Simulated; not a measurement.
# Th2Fe2Si2C (C2/m): the equilibrium volume, part 2 of 4

Aim: the volume at which the pressure of Th2Fe2Si2C (C2/m) vanishes.

DFT PBE, scalar-relativistic, plane waves, PAW. Earlier steps stand in the parts before.

**4. Volume 17.550 Å³/atom, shape and atoms relaxed (PBE, 6×6×4 mesh)**

Contents of input.yaml:

```yaml
crystal:
  lattice:
    - [5.5042739133, -1.9922112793, 0.1054961658]
    - [5.5042739133, 1.9922112793, 0.1054961658]
    - [-4.4743516227, 0.0, 5.5159011769]
  atoms:
    - { symbol: C, position: [0.0, 0.0, 0.0] }
    - { symbol: Fe, position: [0.8139865481, 0.8139865481, 0.9324931726], spin: 0.05 }
    - { symbol: Fe, position: [0.1860134519, 0.1860134519, 0.0675068274], spin: 0.05 }
    - { symbol: Si, position: [0.8142308972, 0.8142308972, 0.2610425159] }
    - { symbol: Si, position: [0.1857691028, 0.1857691028, 0.7389574841] }
    - { symbol: Th, position: [0.4490739585, 0.4490739585, 0.7089730198] }
    - { symbol: Th, position: [0.5509260415, 0.5509260415, 0.2910269802] }
basis:
  ecutwfc: 420
  ecutrho_ratio: 4
kpoints:
  mp_grid: { grid: [6, 6, 4] }
hamiltonian:
  xc: pbe
scf:
  occupations: { method: gaussian, width: 0.05 }
output:
  forces: true
  stress: true
  eigenvalues: true
  populations: true
magnetization:
  spin_polarized: true
relax:
  f_tol: 0.04
  max_steps: 40
  cell: { stress_tol: 0.4, fix: [volume] }
```

On the command line:

```bash
$ dft run input.yaml --threads 8 --pin off --max-ram 12288MiB --backend cpu --events-out ev --progress --plain --runs-dir out
```

Output:

```text
Warning: RAYON_NUM_THREADS=8 ignored (pool sized by the plan → 8); use --threads N
Th: projections on atomic orbitals take those of the free atom [Xe 4f14 5d10] 5f0 6s2 6p6 6d2 7s2, of charge +0.00 (hamiltonian.pseudopotentials.projection_atoms); the dataset's partial waves leave at most 9.8e-5 of an orbital's norm unspanned inside its sphere
Engine: dft, aarch64-unknown-linux-gnu
Pseudopotentials: kind: paw
Pseudopotential: C, paw, valence charge 4, recommended cutoff 420 eV (normal), C.paw
Pseudopotential: Fe, paw, valence charge 16, recommended cutoff 420 eV (normal), Fe.paw
Pseudopotential: Si, paw, valence charge 4, recommended cutoff 420 eV (normal), Si.paw
Pseudopotential: Th, paw, valence charge 12, recommended cutoff 420 eV (normal), Th.paw
Functional definition: PBE
  parameter kappa = 0.804
  parameter beta = 0.06672455060314922
  exchange = pbe_x(kappa = kappa, mu = beta*pi^2/3)
  correlation = pbe_c(beta = beta)
Crystal: 7 atoms, lattice volume = 122.852 Å³
Basis set: ecut = 420 eV, 2401 PW (Γ), exchange–correlation on 80×80×96 points (8 copies of the dense FFT grid, shifted against one another)
Bands: 42, of which v1, the nominal top of the filled ones, is band 34 counted from 1 (33 counted from 0)
Symmetry: 4 space group operations
Space group: C2/m (ITA 12), of the structure as read, at distance tolerance 5.0e-5 Å
Magnetic group: BNS 12.58 (UNI 65), of the structure as read, at distance tolerance 5.0e-5 Å
k-points: 47 of 144
Non-local potential: C, projectors of the file, l = 0: 2, l = 1: 2, l = 2: 1
Non-local potential: Fe, projectors of the file, l = 0: 3, l = 1: 2, l = 2: 3, l = 3: 1
Non-local potential: Si, projectors of the file, l = 0: 2, l = 1: 2, l = 2: 2
Non-local potential: Th, projectors of the file, l = 0: 3, l = 1: 2, l = 2: 2, l = 3: 3
PAW form: soft (Blöchl's): semilocal exchange-correlation on the pseudo side does not see the compensation charge
PAW one-centre angular grid: C, 110 points (default); XC on 64 Gauss nodes
PAW one-centre angular grid: Fe, 590 points (default); XC on 64 Gauss nodes
PAW one-centre angular grid: Si, 110 points (default); XC on 64 Gauss nodes
PAW one-centre angular grid: Th, 590 points (default); XC on 64 Gauss nodes
Initial density: superposition of atomic densities (chi_scale 0.1, normalization cell, long waves kept (reshape's long-wave potential 0.03 eV rms))
Starting moments: Σ|m| = 0.1 μB on 2 of 7 sites
Initial wavefunctions: pseudopotential atomic-orbital guess
Functional: x = pbe(κ = 0.804, μ = 0.2195149727645171), c = pbe(β = 0.06672455060314922)
SCF iter   1: F=—  HF=-36958.859231 eV  |F-HF|=—  |Δ(HF+E_count)|=         —  Δρ=6.78e-2 (↑6.78e-2 ↓6.70e-2)  dr2=1.78e1  dr2_m=2.86e-4  M=0.070 μB ∫|m|=0.094 μB  β_m=0.30  ethr=3.10e-3  ⟨swp⟩=6.6  Hψ=15989  notcnv=0
Mixer restart at iter 1: flushing history
preconditioner: auto → Kerker (q_TF=auto, 2.472 Å⁻¹)  [metal: Δε(μ)=0.008 eV  Ē_g=8.615 eV  σ=0.050 eV  W_gap=0.09  n_scr=36 (ndim 8)  ℏωp=23.2 eV  f_vac=0.000  D(μ)=5.23/eV (n_scr^D=46)]
spin=Collinear: Kerker preconditioning applied to the charge; magnetization (m = ρ↑ − ρ↓) channel mixes plain (no charge-response kernel on spin).
SCF iter   2: F=—  HF=-36951.785895 eV  |F-HF|=—  |Δ(HF+E_count)|=    7.07e0  Δρ=1.43e-2 (↑1.43e-2 ↓1.43e-2)  dr2=1.16e0  dr2_m=5.10e-5  M=0.082 μB ∫|m|=0.100 μB  β_m=0.30  ethr=3.10e-3  ⟨swp⟩=4.0  Hψ=10579  notcnv=0  defer=250
SCF iter   3: F=—  HF=-36952.893618 eV  |F-HF|=—  |Δ(HF+E_count)|=    1.11e0  Δρ=1.11e-2 (↑1.11e-2 ↓1.11e-2)  dr2=8.90e-1  dr2_m=3.89e-5  M=0.089 μB ∫|m|=0.107 μB  β_m=0.64  ethr=1.70e-3  ⟨swp⟩=3.1  Hψ=6195  notcnv=0  defer=256
SCF iter   4: F=—  HF=-36954.971623 eV  |F-HF|=—  |Δ(HF+E_count)|=    2.08e0  Δρ=1.21e-2 (↑1.19e-2 ↓1.21e-2)  dr2=1.33e0  dr2_m=1.63e-5  M=0.093 μB ∫|m|=0.112 μB  β_m=0.82  ethr=1.31e-3  ⟨swp⟩=3.8  Hψ=6693  notcnv=0  defer=256
SCF iter   5: F=—  HF=-36954.990235 eV  |F-HF|=—  |Δ(HF+E_count)|=   1.86e-2  Δρ=8.69e-3 (↑8.69e-3 ↓8.07e-3)  dr2=3.02e-1  dr2_m=1.28e-4  M=0.070 μB ∫|m|=0.094 μB  β_m=0.82  ethr=1.31e-3  ⟨swp⟩=4.5  Hψ=7970  notcnv=0  defer=239
SCF iter   6: F=—  HF=-36955.157329 eV  |F-HF|=—  |Δ(HF+E_count)|=   1.67e-1  Δρ=6.77e-3 (↑6.77e-3 ↓6.37e-3)  dr2=1.96e-1  dr2_m=5.01e-5  M=0.067 μB ∫|m|=0.089 μB  β_m=0.91  ethr=4.44e-4  ⟨swp⟩=3.0  Hψ=5454  notcnv=0  defer=239
SCF iter   7: F=—  HF=-36955.202903 eV  |F-HF|=—  |Δ(HF+E_count)|=         —  Δρ=7.84e-4 (↑7.84e-4 ↓5.60e-4)  dr2=6.86e-4  dr2_m=4.05e-4  M=0.045 μB ∫|m|=0.063 μB  β_m=0.91  ethr=2.88e-4  ⟨swp⟩=3.2  Hψ=6311  notcnv=0  defer=239
Mixer restart at iter 7: flushing history
SCF iter   8: F=—  HF=-36955.203318 eV  |F-HF|=—  |Δ(HF+E_count)|=   4.15e-4  Δρ=6.64e-4 (↑2.68e-4 ↓6.64e-4)  dr2=2.53e-4  dr2_m=1.93e-4  M=0.032 μB ∫|m|=0.045 μB  β_m=0.96  ethr=1.01e-6  ⟨swp⟩=2.8  Hψ=8160  notcnv=0  defer=224
SCF iter   9: F=—  HF=-36955.203345 eV  |F-HF|=—  |Δ(HF+E_count)|=   2.66e-5  Δρ=7.66e-4 (↑7.66e-4 ↓2.13e-4)  dr2=9.70e-4  dr2_m=9.54e-5  M=0.023 μB ∫|m|=0.033 μB  β_m=0.86  ethr=3.72e-7  ⟨swp⟩=2.5  Hψ=7711  notcnv=0  defer=224
SCF iter  10: F=—  HF=-36955.203266 eV  |F-HF|=—  |Δ(HF+E_count)|=   7.84e-5  Δρ=5.21e-4 (↑2.91e-4 ↓5.21e-4)  dr2=7.28e-4  dr2_m=1.69e-5  M=0.013 μB ∫|m|=0.017 μB  β_m=0.69  ethr=3.72e-7  ⟨swp⟩=3.0  Hψ=8206  notcnv=0  defer=224
SCF iter  11: F=—  HF=-36955.203288 eV  |F-HF|=—  |Δ(HF+E_count)|=   2.21e-5  Δρ=2.55e-4 (↑1.27e-4 ↓2.55e-4)  dr2=1.88e-4  dr2_m=5.07e-6  M=0.008 μB ∫|m|=0.010 μB  β_m=0.85  ethr=3.72e-7  ⟨swp⟩=2.0  Hψ=5642  notcnv=0  defer=224
SCF iter  12: F=—  HF=-36955.203298 eV  |F-HF|=—  |Δ(HF+E_count)|=   9.42e-6  Δρ=4.06e-5 (↑4.06e-5 ↓9.41e-6)  dr2=1.76e-6  dr2_m=5.43e-7  M=0.003 μB ∫|m|=0.004 μB  β_m=0.92  ethr=2.77e-7  ⟨swp⟩=2.0  Hψ=5471  notcnv=0  defer=224
SCF iter  13: F=—  HF=-36955.203297 eV  |F-HF|=—  |Δ(HF+E_count)|=   4.69e-7  Δρ=4.09e-5 (↑4.09e-5 ↓2.67e-5)  dr2=5.27e-6  dr2_m=6.64e-8  M=0.001 μB ∫|m|=0.001 μB  β_m=0.92  ethr=2.58e-9  ⟨swp⟩=2.0  Hψ=6863  notcnv=0  defer=224
SCF iter  14: F=—  HF=-36955.203298 eV  |F-HF|=—  |Δ(HF+E_count)|=   4.57e-7  Δρ=7.43e-6 (↑7.43e-6 ↓2.50e-6)  dr2=1.20e-7  dr2_m=1.08e-8  M=0.001 μB ∫|m|=0.001 μB  β_m=0.96  ethr=2.58e-9  ⟨swp⟩=2.1  Hψ=5847  notcnv=0  defer=224
SCF iter  15: F=—  HF=-36955.203298 eV  |F-HF|=—  |Δ(HF+E_count)|=   1.26e-8  Δρ=1.61e-6 (↑1.61e-6 ↓7.65e-7)  dr2=6.22e-9  dr2_m=8.60e-10  M=0.000 μB ∫|m|=0.000 μB  β_m=0.98  ethr=1.77e-10  ⟨swp⟩=2.1  Hψ=5180  notcnv=0  defer=224
SCF iter  16: F=—  HF=-36955.203298 eV  |F-HF|=—  |Δ(HF+E_count)|=   2.61e-9  Δρ=5.48e-7 (↑5.48e-7 ↓4.45e-7)  dr2=9.44e-10  dr2_m=3.76e-11  M=0.000 μB ∫|m|=0.000 μB  β_m=0.99  ethr=9.15e-12  ⟨swp⟩=2.0  Hψ=6188  notcnv=0  defer=224
SCF iter  17: F=-36955.203298 eV  HF=-36955.203298 eV  |F-HF|=6.69e-10  |Δ(HF+E_count)|=  1.89e-10  Δρ=3.47e-7 (↑3.08e-7 ↓3.47e-7)  dr2=7.07e-10  dr2_m=5.67e-12  M=0.000 μB ∫|m|=0.000 μB  ethr=1.39e-12  ⟨swp⟩=10.6  Hψ=14241  notcnv=0
WARN: the starting moments were not kept: the SCF closed with an absolute magnetisation of 2.8e-5 μB, where they sum to 0.1 μB in size (2 sites). That is at most 0.1 of that sum. Measured as dr2_m measures the in/out step, that magnetisation stands 1.5e-10 eV from none, at or under the dr2_threshold of 1.0e-7 eV: it is no larger than a step whose dr2_m would equal this threshold. The system may hold no moment; this SCF shows only that its start led to no more than that. To try another start: raise the starting moments (crystal.atoms[].spin, magnetization.per_species, magnetization.initial_magnetization, or on a non-collinear deck that types none of these the spinor_matrix: blocks that start its atoms; where the total moment is fixed, keep their sum and leave initial_magnetization as it is; typed ones take the place of any that the run laid by itself, positive ones on a crystal's lanthanoids without a Hubbard term where scf.initial_density.shell_occupations: [] is typed) or, if the notice of its spin-set hold's release reads "site moments contracting" or "site moments show no strong build", lengthen the hold (scf.mixing.spin_hold: { on: { confirm: 4 } }). Each may lead to a state that holds a moment. A second SCF, from the converged charge density, with the starting moments and any scf.initial_density.shell_occupations laid on it anew, would have followed, and was not run: the deck does not ask for one (magnetization.retry_lost_moments is false, the default). To let it run, set magnetization.retry_lost_moments: true and run the deck again, where that key's refused combinations let it; where memory then withholds it, that run's warning says so.
SCF 1 converged in 17 iterations: F = -36955.203298 eV  dr2 = 7.07e-10
relax step   1: F+E_penalty+E_count = -36955.20329792 eV  Δ(F+E_penalty+E_count) = +0.000e0 eV  max|allowed force component| = 3.497e-1 eV/Å  Δτ_max = 0.0000 Å  P = -2.841 GPa  Ω = 122.852 Å³  fix = [volume]  reactions: volume -2.841 GPa  (17 SCF iters, dr2 threshold 1.00e-7 eV, accepted)
[... from here on, the SCF cycles and remarks between the steps are left out ...]
relax step   2: F+E_penalty+E_count = -36955.01146250 eV  Δ(F+E_penalty+E_count) = +1.918e-1 eV  max|allowed force component| = 1.359e0 eV/Å  Δτ_max = 0.1946 Å  P = -5.364 GPa  Ω = 122.852 Å³  fix = [volume]  (11 SCF iters, dr2 threshold 7.00e-7 eV, rejected (line search))
relax step   3: F+E_penalty+E_count = -36955.22490295 eV  Δ(F+E_penalty+E_count) = -2.161e-2 eV  max|allowed force component| = 2.065e-1 eV/Å  Δτ_max = 0.0514 Å  P = -4.091 GPa  Ω = 122.852 Å³  energy of the carried Pulay correction = -1.063e-17 eV  fix = [volume]  reactions: volume -4.091 GPa  (14 SCF iters, accepted)
relax step   4: F+E_penalty+E_count = -36955.23189162 eV  Δ(F+E_penalty+E_count) = -6.989e-3 eV  max|allowed force component| = 1.465e-1 eV/Å  Δτ_max = 0.0181 Å  P = -4.212 GPa  Ω = 122.852 Å³  energy of the carried Pulay correction = +2.126e-17 eV  fix = [volume]  reactions: volume -4.212 GPa  (9 SCF iters, dr2 threshold 7.00e-7 eV, accepted)
relax step   5: F+E_penalty+E_count = -36955.23448281 eV  Δ(F+E_penalty+E_count) = -2.591e-3 eV  max|allowed force component| = 5.064e-2 eV/Å  Δτ_max = 0.0128 Å  P = -4.357 GPa  Ω = 122.852 Å³  energy of the carried Pulay correction = +2.126e-17 eV  fix = [volume]  reactions: volume -4.357 GPa  (9 SCF iters, dr2 threshold 7.00e-7 eV, accepted)
relax step   6: F+E_penalty+E_count = -36955.23479373 eV  Δ(F+E_penalty+E_count) = -3.109e-4 eV  max|allowed force component| = 1.658e-2 eV/Å  Δτ_max = 0.0035 Å  P = -4.463 GPa  Ω = 122.852 Å³  energy of the carried Pulay correction = -3.189e-17 eV  fix = [volume]  reactions: volume -4.463 GPa  (9 SCF iters, dr2 threshold 1.60e-7 eV, accepted)
relax step   7: F+E_penalty+E_count = -36955.23485758 eV  Δ(F+E_penalty+E_count) = -6.385e-5 eV  max|allowed force component| = 1.659e-2 eV/Å  Δτ_max = 0.0000 Å  P = -4.464 GPa  Ω = 122.852 Å³  fix = [volume]  reactions: volume -4.464 GPa  stress off target by 1.10e-1 GPa on what of the cell is left free  SCF on the basis re-selected at this cell (its energy is not comparable with the rows above)  (7 SCF iters)
basis re-selected at this cell: Δ(F+E_penalty+E_count) = -6.385e-5 eV, ΔP = -0.001 GPa vs the last step (what re-selecting the basis moved, of the pressure what is left beyond the Pulay correction that the steps carried, after the strain that the cell walked since its last selection, with what the two solves' SCF thresholds leave and, on support functions, any second-order correction that the steps lacked; it is no measure of the basis error at this ecutwfc). This SCF's stress stands 1.10e-1 GPa from its target on what of the cell is left free (relax.cell.stress_tol is 4.00e-1 GPa) and its largest allowed force component is 1.66e-2 eV/Å (relax.f_tol is 4.00e-2 eV/Å): within both
SCF converged after 7 iterations
Magnetization: 0.0000 μB (34.0000 up, 34.0000 down)
Absolute magnetization: 0.0000 μB (∫|ρ↑−ρ↓|, with the PAW one-centre terms)
Spin contamination: 0.0000 ħ² per cell (⟨S²⟩ above its minimum at these occupations)
Per-site moments (μB) at R_I (Å): [(-4.381386353290772e-8, 0.7489074454051522), (1.0905689476414912e-6, 0.7489074454051525), (1.090568947641368e-6, 0.7489074454051522), (-1.3607451017131672e-8, 0.9695726088313696), (-1.3607451026116907e-8, 0.9695726088313696), (1.1890402041155754e-7, 1.108841672006077), (1.1890402041189805e-7, 1.1088416720060774)]
Free energy (F): -36955.234858 eV
Harris-Foulkes:  -36955.234858 eV  (|F-HF|=5.82e-11)
Internal energy: -36955.226069 eV  (E = F + TS)
E sigma→0 (E₀):  -36955.230463 eV
Entropy (-TS):   -0.008789 eV (-1.256 meV/atom)
Fermi energy:    14.438822 eV
--- Per-component energies (eV) ---
  E_band       = -486.733705
  E_kinetic    = 1328.640360
  E_local      = -7455.800371  (includes V_loc(G=0)·N_el)
  E_nonlocal   = 819.314704
  E_hartree    = 3165.267058
  E_xc         = -1176.308819
  E_vxc        = -817.576293  (∫ρ·V_xc dr)
  E_paw        = -27947.158710  (= ΣΔE_a)
  E_vpaw       = -691.847702  (= ΣTr[D̂ρ^β])
  E_aug_tail   = 0.001760  (compensation charges beyond the density's cutoff)
  E_ewald      = -5689.182052
  E_smearing   = -0.008789  (= −TS)
  E_closure    = -0.000000  (closes the sum)
  Σ components = -36955.234858   (vs F -36955.234858, Δ=0.00e0)
--- Forces (eV/Å), atoms counted from 1 ---
  atom   1  C      0.00000000     0.00000000    -0.00000000
  atom   2  Fe    -0.00528018    -0.00000000    -0.01276168
  atom   3  Fe     0.00528018     0.00000000     0.01276168
  atom   4  Si    -0.00970987     0.00000000     0.00227935
  atom   5  Si     0.00970987    -0.00000000    -0.00227935
  atom   6  Th    -0.01659322     0.00000000    -0.00033444
  atom   7  Th     0.01659322    -0.00000000     0.00033444
  max |Σ_I F_I| component: 1.73e-18 eV/Å
--- Stress (GPa, compression-positive) ---
       -4.502718      -0.000000       0.048718
       -0.000000      -4.518736       0.000000
        0.048718       0.000000      -4.370006
  P = ⅓ Tr σ = -4.4638 GPa (-44.638 kbar)
--- Band table (eV; the first three rows and the last of 94) ---
  k-point 0 ↑: bands = ["-72.3952", "-72.3918", "-38.7047", "-38.6868", "-38.3814", "-38.3614", "-38.3611", "-38.3610", "-24.8788", "-24.7937", "-3.5893", "-3.0528", "-2.7039", "-2.6489", "-2.5770", "-2.4999", "3.5367", "5.8710", "6.9008", "9.9588", "10.3864", "10.5710", "10.5901", "11.6227", "11.7742", "11.9113", "12.2274", "12.4054", "13.0356", "13.4122", "13.5336", "13.7519", "13.8739", "14.1359", "14.3423", "14.7304", "15.7216", "15.7628", "16.3905", "16.4716", "16.5039", "16.5681"]
[... 3 lines left out ...]
--- Relaxed structure (6 steps of the walk, 5 accepted, 1 SCFs on fresh bases) ---
  F+E_penalty+E_count = -36955.23485758 eV   max|allowed force component| = 1.659e-2 eV/Å   (the final SCF, on the basis selected at the relaxed cell)
  cell:  # Å, volume = 122.8519 Å³
    - [5.514821844055348, -2.0086771180759686, 0.06250152998199787]
    - [5.514821844055348, 2.0086771180759686, 0.06250152998199787]
    - [-4.525588188972459, 1.0688524824168436e-32, 5.493822476295102]
  atoms:
    - { symbol: C, position: [1.798107830888276e-20, 1.798107830888276e-20, 4.4240054700423115e-20] }
    - { symbol: Fe, position: [0.810272358252719, 0.810272358252719, 0.927898014472668] }
    - { symbol: Fe, position: [0.18972764174728093, 0.18972764174728093, 0.07210198552733224] }
    - { symbol: Si, position: [0.8198204230538298, 0.8198204230538298, 0.26739706513137285] }
    - { symbol: Si, position: [0.18017957694616998, 0.18017957694616998, 0.7326029348686272] }
    - { symbol: Th, position: [0.44530238571564135, 0.44530238571564135, 0.7047212326252243] }
    - { symbol: Th, position: [0.5546976142843586, 0.5546976142843586, 0.2952787673747758] }
--- Löwdin populations: 7 sites ---
  site symbol       q [e]    m [muB]
     0      C      4.4493    -0.0000
     1     Fe     15.5632     0.0000
     2     Fe     15.5632     0.0000
     3     Si      4.1704    -0.0000
     4     Si      4.1704    -0.0000
     5     Th     11.8218     0.0000
     6     Th     11.8218     0.0000
  spilling = 0.006470 (of n_electrons = 68.000000)
```

Run time: 39 s. Hardware: 8 threads of Arm Neoverse V2, shared host; peak memory 0.94 GiB.

The steps of the relaxation:

```tsv
step	energy from step 1 (meV/atom)	largest force component (eV/Å)	pressure (GPa)	volume (Å³/atom)
1	0.0	0.350	-2.84	17.550
2	27.4	1.359	-5.36	17.550
3	-3.1	0.206	-4.09	17.550
4	-4.1	0.147	-4.21	17.550
5	-4.5	0.051	-4.36	17.550
6	-4.5	0.017	-4.46	17.550
7	-4.5	0.017	-4.46	17.550
```

Step 1 is the start. Step 2 was tried and not accepted. Step 7 repeats the geometry before it on a plane-wave basis chosen anew for the final cell, which leaves the energy as it was.

In short: volume 17.550 Å³/atom, pressure -4.46 GPa, metallic, no moment left.

(Continued in part 3 of 4.)
